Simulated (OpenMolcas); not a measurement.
# Pt⁶⁺ among point charges: CASSCF and CASPT2 levels and susceptibility, part 2 of 2

How does a field of 5 point charges split the states of Pt⁶⁺, and what χT follows?

OpenMolcas 26.06; ANO-RCC-VDZP, DKH2, active space 4 electrons in 5 orbitals (5d), orbitals: per spin and parity. Surroundings: 5 point charges of -2 e arranged as a square pyramid (C4v), 1.8 Å from the ion, with the axial distance 1.530 Å.

**7. CASPT2: IPEA 0.25, imaginary shift 0.1 (closed shells correlated: 4f 5s 5p)**

Contents of a.inp:

```
>>> COPY JOB001 $Project.JobIph
&CASPT2
Multistate=5 1 2 3 4 5
NoMult
Frozen=23
IPEA=0.25
Imaginary=0.1
MaxIter=60
WThr=0.0 0.3 0.05
PrWF=0.5
NoMix
>>> COPY JOB002 $Project.JobIph
&CASPT2
Multistate=45 1 2 3 4 5 6 7 8 9 10 11 12 13 14 15 16 17 18 19 20 21 22
23 24 25 26 27 28 29 30 31 32 33 34 35 36 37 38 39 40 41 42 43 44 45
NoMult
Frozen=23
IPEA=0.25
Imaginary=0.1
MaxIter=60
WThr=0.0 0.3 0.05
PrWF=0.5
NoMix
>>> COPY JOB003 $Project.JobIph
&CASPT2
Multistate=50 1 2 3 4 5 6 7 8 9 10 11 12 13 14 15 16 17 18 19 20 21 22
23 24 25 26 27 28 29 30 31 32 33 34 35 36 37 38 39 40 41 42 43 44 45 46
47 48 49 50
NoMult
Frozen=23
IPEA=0.25
Imaginary=0.1
MaxIter=60
WThr=0.0 0.3 0.05
PrWF=0.5
NoMix
```

Run with:

```sh
$ OMP_NUM_THREADS=1 MOLCAS_MEM=1689 MOLCAS_PROJECT=a pymolcas a.inp > a.log
```

Log:

```text
Orbital specifications:
      -----------------------

      Symmetry species                           1
                                                 a
      Frozen orbitals                           23
      Inactive orbitals                         11
      Active orbitals                            5
      Secondary orbitals                        20
      Deleted orbitals                           0
      Number of basis functions                 59
Type of calculation                        SS-CASPT2
      Fock operator                              state-specific
      IPEA shift                                 0.25
      Real shift                                 0.00
      Imaginary shift                            0.10
      The input orbitals will be transformed to quasi-canonical
Reference energy:      -18405.8965246518
      E2 (Non-variational):      -0.2084085856
      Shift correction:          -0.0000621198
      E2 (Variational):          -0.2084707054
      Total energy:          -18406.1049953572
      Residual norm:              0.0000000429
      Reference weight:           0.96694
      Contributions to the CASPT2 correlation energy
      Active & Virtual Only:         -0.0212718809
      One Inactive Excited:          -0.0896319330
      Two Inactive Excited:          -0.0975047718
Reference energy:      -18405.8502525371
      E2 (Non-variational):      -0.2074385655
      Shift correction:          -0.0000614715
      E2 (Variational):          -0.2075000370
      Total energy:          -18406.0577525741
      Residual norm:              0.0000000479
      Reference weight:           0.96714
      Contributions to the CASPT2 correlation energy
      Active & Virtual Only:         -0.0208804669
      One Inactive Excited:          -0.0892613239
      Two Inactive Excited:          -0.0972967747
::    CASPT2 Root  1     Total energy: -18406.10499536
::    CASPT2 Root  2     Total energy: -18406.05775257
::    CASPT2 Root  3     Total energy: -18406.05670318
::    CASPT2 Root  4     Total energy: -18406.03268780
::    CASPT2 Root  5     Total energy: -18406.03268780
Orbital specifications:
      -----------------------

      Symmetry species                           1
                                                 a
      Frozen orbitals                           23
      Inactive orbitals                         11
      Active orbitals                            5
      Secondary orbitals                        20
      Deleted orbitals                           0
      Number of basis functions                 59
Type of calculation                        SS-CASPT2
      Fock operator                              state-specific
      IPEA shift                                 0.25
      Real shift                                 0.00
      Imaginary shift                            0.10
      The input orbitals will be transformed to quasi-canonical
Reference energy:      -18405.8134991633
      E2 (Non-variational):      -0.2105288561
      Shift correction:          -0.0000665490
      E2 (Variational):          -0.2105954052
      Total energy:          -18406.0240945685
      Residual norm:              0.0000004680
      Reference weight:           0.96659
      Contributions to the CASPT2 correlation energy
      Active & Virtual Only:         -0.0233021686
      One Inactive Excited:          -0.0885398681
      Two Inactive Excited:          -0.0986868194
Reference energy:      -18405.8134991633
      E2 (Non-variational):      -0.2105288416
      Shift correction:          -0.0000665490
      E2 (Variational):          -0.2105953905
      Total energy:          -18406.0240945538
      Residual norm:              0.0000004680
      Reference weight:           0.96659
      Contributions to the CASPT2 correlation energy
      Active & Virtual Only:         -0.0233021558
      One Inactive Excited:          -0.0885398664
      Two Inactive Excited:          -0.0986868194
::    CASPT2 Root  1     Total energy: -18406.02409457
::    CASPT2 Root  2     Total energy: -18406.02409455
::    CASPT2 Root  3     Total energy: -18406.00965072
::    CASPT2 Root  4     Total energy: -18406.00648117
::    CASPT2 Root  5     Total energy: -18405.99736198
::    CASPT2 Root  6     Total energy: -18405.99535121
::    CASPT2 Root  7     Total energy: -18405.99368207
::    CASPT2 Root  8     Total energy: -18405.99368207
::    CASPT2 Root  9     Total energy: -18405.99222312
::    CASPT2 Root 10     Total energy: -18405.98262531
::    CASPT2 Root 11     Total energy: -18405.98262533
::    CASPT2 Root 12     Total energy: -18405.97704926
::    CASPT2 Root 13     Total energy: -18405.96150397
::    CASPT2 Root 14     Total energy: -18405.96494854
::    CASPT2 Root 15     Total energy: -18405.96494855
::    CASPT2 Root 16     Total energy: -18405.95981654
::    CASPT2 Root 17     Total energy: -18405.96100120
::    CASPT2 Root 18     Total energy: -18405.95390200
::    CASPT2 Root 19     Total energy: -18405.95390200
::    CASPT2 Root 20     Total energy: -18405.95279028
::    CASPT2 Root 21     Total energy: -18405.94779270
::    CASPT2 Root 22     Total energy: -18405.93934428
::    CASPT2 Root 23     Total energy: -18405.93934429
::    CASPT2 Root 24     Total energy: -18405.93668121
::    CASPT2 Root 25     Total energy: -18405.93375007
::    CASPT2 Root 26     Total energy: -18405.92912907
::    CASPT2 Root 27     Total energy: -18405.92912905
::    CASPT2 Root 28     Total energy: -18405.92114257
::    CASPT2 Root 29     Total energy: -18405.92710032
::    CASPT2 Root 30     Total energy: -18405.91511864
Orbital specifications:
      -----------------------

      Symmetry species                           1
                                                 a
      Frozen orbitals                           23
      Inactive orbitals                         11
      Active orbitals                            5
      Secondary orbitals                        20
      Deleted orbitals                           0
      Number of basis functions                 59
Type of calculation                        SS-CASPT2
      Fock operator                              state-specific
      IPEA shift                                 0.25
      Real shift                                 0.00
      Imaginary shift                            0.10
      The input orbitals will be transformed to quasi-canonical
Reference energy:      -18405.7690915331
      E2 (Non-variational):      -0.2119823778
      Shift correction:          -0.0000658414
      E2 (Variational):          -0.2120482192
      Total energy:          -18405.9811397523
      Residual norm:              0.0000002359
      Reference weight:           0.96623
      Contributions to the CASPT2 correlation energy
      Active & Virtual Only:         -0.0230843858
      One Inactive Excited:          -0.0913533009
      Two Inactive Excited:          -0.0975446911
Reference energy:      -18405.7655466510
      E2 (Non-variational):      -0.2134658521
      Shift correction:          -0.0000649300
      E2 (Variational):          -0.2135307821
      Total energy:          -18405.9790774330
      Residual norm:              0.0000003149
      Reference weight:           0.96600
      Contributions to the CASPT2 correlation energy
      Active & Virtual Only:         -0.0228285872
      One Inactive Excited:          -0.0926541088
      Two Inactive Excited:          -0.0979831561
::    CASPT2 Root  1     Total energy: -18405.98113975
::    CASPT2 Root  2     Total energy: -18405.97907743
::    CASPT2 Root  3     Total energy: -18405.97907744
::    CASPT2 Root  4     Total energy: -18405.96657267
::    CASPT2 Root  5     Total energy: -18405.96092253
::    CASPT2 Root  6     Total energy: -18405.96337335
::    CASPT2 Root  7     Total energy: -18405.95379560
::    CASPT2 Root  8     Total energy: -18405.95379560
::    CASPT2 Root  9     Total energy: -18405.95012626
::    CASPT2 Root 10     Total energy: -18405.93753514
::    CASPT2 Root 11     Total energy: -18405.93542827
::    CASPT2 Root 12     Total energy: -18405.93542827
::    CASPT2 Root 13     Total energy: -18405.93145083
::    CASPT2 Root 14     Total energy: -18405.92113055
::    CASPT2 Root 15     Total energy: -18405.92184988
::    CASPT2 Root 16     Total energy: -18405.91101175
::    CASPT2 Root 17     Total energy: -18405.91763231
::    CASPT2 Root 18     Total energy: -18405.90399326
::    CASPT2 Root 19     Total energy: -18405.90399326
::    CASPT2 Root 20     Total energy: -18405.89541758
::    CASPT2 Root 21     Total energy: -18405.89240032
::    CASPT2 Root 22     Total energy: -18405.89240031
::    CASPT2 Root 23     Total energy: -18405.88622614
::    CASPT2 Root 24     Total energy: -18405.89182547
::    CASPT2 Root 25     Total energy: -18405.88439612
::    CASPT2 Root 26     Total energy: -18405.88439610
::    CASPT2 Root 27     Total energy: -18405.88130282
::    CASPT2 Root 28     Total energy: -18405.88135389
::    CASPT2 Root 29     Total energy: -18405.86704959
::    CASPT2 Root 30     Total energy: -18405.86704959
```

This run took 23 s in all on 1 thread of Intel Xeon Platinum 8559C (Emerald Rapids), shared host.

SS-CASPT2: lowest energy less the reference's lowest, -0.2085 hartree; reference weights 0.959 to 0.967.

States without spin-orbit coupling:

```csv
state,degeneracy,E (cm-1),free-ion L (%)
quintet,1,0,D (100)
quintet,1,10369,D (100)
quintet,1,10599,D (100)
quintet,2,15870,D (100)
triplet,2,17756,H (49)
triplet,1,20926,H (74)
triplet,1,21621,H (75)
triplet,1,23623,H (54)
triplet,1,24064,P (46)
triplet,2,24430,F (45)
triplet,1,24751,F (60)
triplet,2,26857,H (49)
singlet,1,27183,I (71)
singlet,2,27636,I (58)
triplet,1,28081,F (51)
singlet,1,30380,I (86)
triplet,2,30737,F (35)
singlet,1,31082,G (42)
triplet,1,31493,H (69)
triplet,1,31603,H (43)
singlet,1,31620,G (71)
triplet,1,31863,G (53)
triplet,2,33161,H (56)
singlet,2,33185,G (48)
```

With spin-orbit coupling:

```json
{"E (cm-1)": "0", "Degeneracy": "1", "2S+1": "5", "g": ""}
{"E (cm-1)": "5160", "Degeneracy": "1", "2S+1": "5", "g": ""}
{"E (cm-1)": "8180", "Degeneracy": "2", "2S+1": "5", "g": "0.00 0.00 0.58"}
{"E (cm-1)": "10570", "Degeneracy": "1", "2S+1": "5", "g": ""}
{"E (cm-1)": "13890", "Degeneracy": "1", "2S+1": "5", "g": ""}
{"E (cm-1)": "15130", "Degeneracy": "2", "2S+1": "5", "g": "0.00 0.00 2.32"}
{"E (cm-1)": "18270", "Degeneracy": "2", "2S+1": "5", "g": "0.00 0.00 4.74"}
{"E (cm-1)": "18340", "Degeneracy": "1", "2S+1": "5", "g": ""}
{"E (cm-1)": "19850", "Degeneracy": "1", "2S+1": "5", "g": ""}
{"E (cm-1)": "20380", "Degeneracy": "1", "2S+1": "5", "g": ""}
{"E (cm-1)": "20580", "Degeneracy": "1", "2S+1": "5", "g": ""}
{"E (cm-1)": "20820", "Degeneracy": "1", "2S+1": "5", "g": ""}
{"E (cm-1)": "21940", "Degeneracy": "1", "2S+1": "3", "g": ""}
{"E (cm-1)": "21970", "Degeneracy": "1", "2S+1": "3", "g": ""}
{"E (cm-1)": "22700", "Degeneracy": "2", "2S+1": "3", "g": "0.00 0.00 1.77"}
{"E (cm-1)": "23350", "Degeneracy": "1", "2S+1": "3", "g": ""}
{"E (cm-1)": "23380", "Degeneracy": "1", "2S+1": "5", "g": ""}
{"E (cm-1)": "23560", "Degeneracy": "2", "2S+1": "5", "g": "0.00 0.00 2.32"}
{"E (cm-1)": "25650", "Degeneracy": "2", "2S+1": "5", "g": "0.00 0.00 4.87"}
{"E (cm-1)": "26730", "Degeneracy": "1", "2S+1": "5", "g": ""}
{"E (cm-1)": "28500", "Degeneracy": "2", "2S+1": "3", "g": "0.00 0.00 5.85"}
{"E (cm-1)": "29310", "Degeneracy": "1", "2S+1": "3", "g": ""}
{"E (cm-1)": "29980", "Degeneracy": "1", "2S+1": "3", "g": ""}
{"E (cm-1)": "30330", "Degeneracy": "1", "2S+1": "3", "g": ""}
```

Powder χT (cm³ K/mol): 0.00 at 2 K, 0.00 at 5 K, 0.00 at 10 K, 0.00 at 20 K, 0.01 at 50 K, 0.02 at 100 K, 0.03 at 150 K, 0.04 at 200 K, 0.04 at 250 K, 0.05 at 300 K.

**8. The methods side by side**

A. CASSCF
B. SS-CASPT2, IPEA 0.25, imaginary shift 0.1 (closed shells correlated: 4f 5s 5p)

```csv
method,ground state,first state of that spin (cm-1),first gap with spin-orbit (cm-1),χT at 300 K
A,quintet,quintet 10160,4753.2,0.06
B,quintet,quintet 10370,5155.8,0.05
```

**9. What came out**

What follows sums up all 2 parts.

| quantity | value |
| --- | --- |
| method | SS-CASPT2, IPEA 0.25, imaginary shift 0.1 (closed shells correlated: 4f 5s 5p) |
| spin-free ground state | quintet, 1-fold in its orbital part |
| first state of the same spin within the active space | quintet at 10400 cm⁻¹ |
| lowest level | 1-fold |
| next level | 5155.8 cm⁻¹ |
| χT at 300 K | 0.05 cm³ K/mol |
| effective moment at 300 K | 0.65 μB |

Cost by method:

```csv
method,time of its own steps,time with the reference
A. CASSCF,29 s,29 s
"B. SS-CASPT2, IPEA 0.25, imaginary shift 0.1, +4f 5s 5p",23 s,52 s
```

Times are of one thread on a shared host.

What this shows: The spin-free ground state (quintet) comes to 100 % from free-ion D terms and keeps the highest spin of the shell. χT at 300 K is 0.05, against 3.01 cm³ K/mol for the spin alone, so spin-orbit coupling lowers it. An active space of the d shell alone favours high spin; real ions in strong fields can be low spin. The field of point charges can differ much from that of real complexes. With metal d orbitals alone active, the gaps between spin states are rough; where two lie within a few thousand cm-1, their order is open. Point charges carry no covalency, so the field is a model and not that of real ligands.
